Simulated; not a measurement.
**Nudged elastic band run: SiW8C8**

Input:

```yaml
crystal:
  lattice:
    - [5.833189, 0.0, 0.0]
    - [0.0, 5.678872, 0.0]
    - [0.0, 0.0, 15.209741]
  atoms:
    - { symbol: W, position: [0.0, 0.0, 0.0657473] }
    - { symbol: C, position: [0.50298433, 0.25145804, 0.16900392] }
    - { symbol: W, position: [0.25524705, 0.0105103, 0.22935344] }
    - { symbol: C, position: [0.24533741, 0.27252754, 0.32926546] }
    - { symbol: W, position: [0.0, 0.5, 0.0657473] }
    - { symbol: C, position: [0.49880332, 0.74930515, 0.17422262] }
    - { symbol: W, position: [0.23772447, 0.5075762, 0.23110532] }
    - { symbol: C, position: [0.093092, 0.81749526, 0.31884843] }
    - { symbol: W, position: [0.5, 0.0, 0.0657473] }
    - { symbol: C, position: [0.99925843, 0.25106024, 0.16833693] }
    - { symbol: W, position: [0.75383515, -0.00841434, 0.2284271] }
    - { symbol: C, position: [0.7285574, 0.22406556, 0.32653398] }
    - { symbol: W, position: [0.5, 0.5, 0.0657473] }
    - { symbol: C, position: [0.9936146, 0.75003132, 0.16468969] }
    - { symbol: W, position: [0.74662429, 0.49060793, 0.22907924] }
    - { symbol: C, position: [0.93428078, 0.66117845, 0.34041945] }
    - { symbol: Si, position: [0.97305109, 0.351904, 0.37994511] }
basis:
  ecutwfc: 420.0
kpoints:
  mp_grid: { grid: [4, 4, 1] }
hamiltonian:
  xc: pbe
  dispersion: d3bj
  pseudopotentials: { kind: paw, paw: { folder: soft_1 } }
scf:
  occupations: { method: gaussian, width: 0.05 }
  lower_state_search: "off"
neb:
  images: 5
  f_tol: 0.03
  initial_path: linear
  max_iterations: 48
  optimiser: lbfgs
  constraints: [{ sites: [0, 4, 8, 12] }]
  final_atoms:
    - { symbol: W, position: [0.0, 0.0, 0.0657473] }
    - { symbol: C, position: [0.49925842, 0.25106024, 0.16833693] }
    - { symbol: W, position: [0.25383514, -0.00841434, 0.2284271] }
    - { symbol: C, position: [0.22855739, 0.22406556, 0.32653398] }
    - { symbol: W, position: [0.0, 0.5, 0.0657473] }
    - { symbol: C, position: [0.49361459, 0.75003132, 0.16468969] }
    - { symbol: W, position: [0.24662428, 0.49060793, 0.22907924] }
    - { symbol: C, position: [0.43428077, 0.66117845, 0.34041945] }
    - { symbol: W, position: [0.5, 0.0, 0.0657473] }
    - { symbol: C, position: [1.00298432, 0.25145804, 0.16900392] }
    - { symbol: W, position: [0.75524704, 0.0105103, 0.22935344] }
    - { symbol: C, position: [0.7453374, 0.27252754, 0.32926546] }
    - { symbol: W, position: [0.5, 0.5, 0.0657473] }
    - { symbol: C, position: [0.99880331, 0.74930515, 0.17422262] }
    - { symbol: W, position: [0.73772446, 0.5075762, 0.23110532] }
    - { symbol: C, position: [0.59309199, 0.81749526, 0.31884843] }
    - { symbol: Si, position: [1.47305108, 0.351904, 0.37994511] }
  order_check: true
```

Command:

```bash
$ dft run input.yaml --threads 4 --pin off --max-ram 10240MiB --backend cpu --events-out ev --progress --plain --runs-dir out
```

Output, in part (warnings, iteration lines):

```
NEB end point (image 0): max|allowed force component| = 2.622e-2 eV/Å (the criterion of neb.relax_end_points is 1.000e-2)
NEB end point (image 6): max|allowed force component| = 2.621e-2 eV/Å (the criterion of neb.relax_end_points is 1.000e-2)
WARN: dispersion: an atom stands within reach of a switch of its C6 between two reference coordination numbers of its element: through that C6 alone, e_disp changes by 0.025 eV or more while the distances to its neighbours run over a stretch of 0.05 Å that contains this geometry (sites counted from …
NEB iter   1: max|band force component| = 1.077e2 eV/Å  barrier→ = 35.8712 eV  barrier← = 35.8712 eV  Δτ_max = 0.2000 Å  (88 SCF iters)
NEB iter   2: max|band force component| = 2.137e1 eV/Å  barrier→ = 9.9290 eV  barrier← = 9.9290 eV  Δτ_max = 0.0666 Å  (45 SCF iters)
NEB iter   3: max|band force component| = 1.166e1 eV/Å  barrier→ = 7.7271 eV  barrier← = 7.7271 eV  Δτ_max = 0.0905 Å  (43 SCF iters)
NEB iter   4: max|band force component| = 5.289e0 eV/Å  barrier→ = 6.3218 eV  barrier← = 6.3218 eV  Δτ_max = 0.0921 Å  (46 SCF iters)
NEB iter   5: max|band force component| = 3.234e0 eV/Å  barrier→ = 5.5866 eV  barrier← = 5.5866 eV  Δτ_max = 0.1353 Å  (46 SCF iters)
NEB iter   6: max|band force component| = 2.052e0 eV/Å  barrier→ = 5.0605 eV  barrier← = 5.0605 eV  Δτ_max = 0.1765 Å  (48 SCF iters)
NEB iter   7: max|band force component| = 1.880e0 eV/Å  barrier→ = 4.6444 eV  barrier← = 4.6444 eV  Δτ_max = 0.1400 Å  (49 SCF iters)
NEB iter   8: max|band force component| = 1.609e0 eV/Å  barrier→ = 4.4945 eV  barrier← = 4.4945 eV  Δτ_max = 0.0829 Å  (49 SCF iters)
[... lines left out ...]
NEB iter  48: max|band force component| = 1.269e0 eV/Å  barrier→ = 1.2021 eV  barrier← = 1.2021 eV  Δτ_max = 0.1417 Å  (32 SCF iters)
Error: NEB band did not converge after 48 iterations: max|band force component| = 1.27e0 eV/Å (threshold 3.0e-2); raise `neb.max_iterations` in a new run, which can start from the last band evaluated (`neb.initial_path`, with `crystal.atoms` and `neb.final_atoms` set to its first and last images), …
```

It did not converge within its limit. The band didn't meet its force threshold, so its energies are provisional: the largest band force was still 1.27 eV/Å, and over the last iterations the top moved between 1.18 and 1.20 eV. Neighbouring images lie up to 2.0 Å apart, so the band is torn or far too coarse. Inner images lie below an end point, which means an intermediate or an end that isn't the lowest structure nearby. Limits of this set-up: coarse k mesh, thin slab, slab without dipole correction, a typed lattice constant that wasn't relaxed here.

Final band (atoms are numbered from 1 in the order of the input):

```csv
image,path coordinate (Å),energy (eV),W3–C8 (Å),C8–W11 (Å),C16–Si17 (Å)
0,0.00,0.00,1.99,2.60,1.87
1,1.77,0.73,3.08,3.26,3.19
2,3.63,0.33,2.32,3.27,2.70
3,5.62,-0.65,2.10,3.44,2.29
4,7.47,1.20,2.15,2.93,2.79
5,9.16,0.47,2.46,2.97,2.82
6,10.77,0.00,2.74,3.21,2.89
```

Time of the run: 54 min on 4 threads of Arm Neoverse V2, on a shared host, peak memory 3.2 GiB.
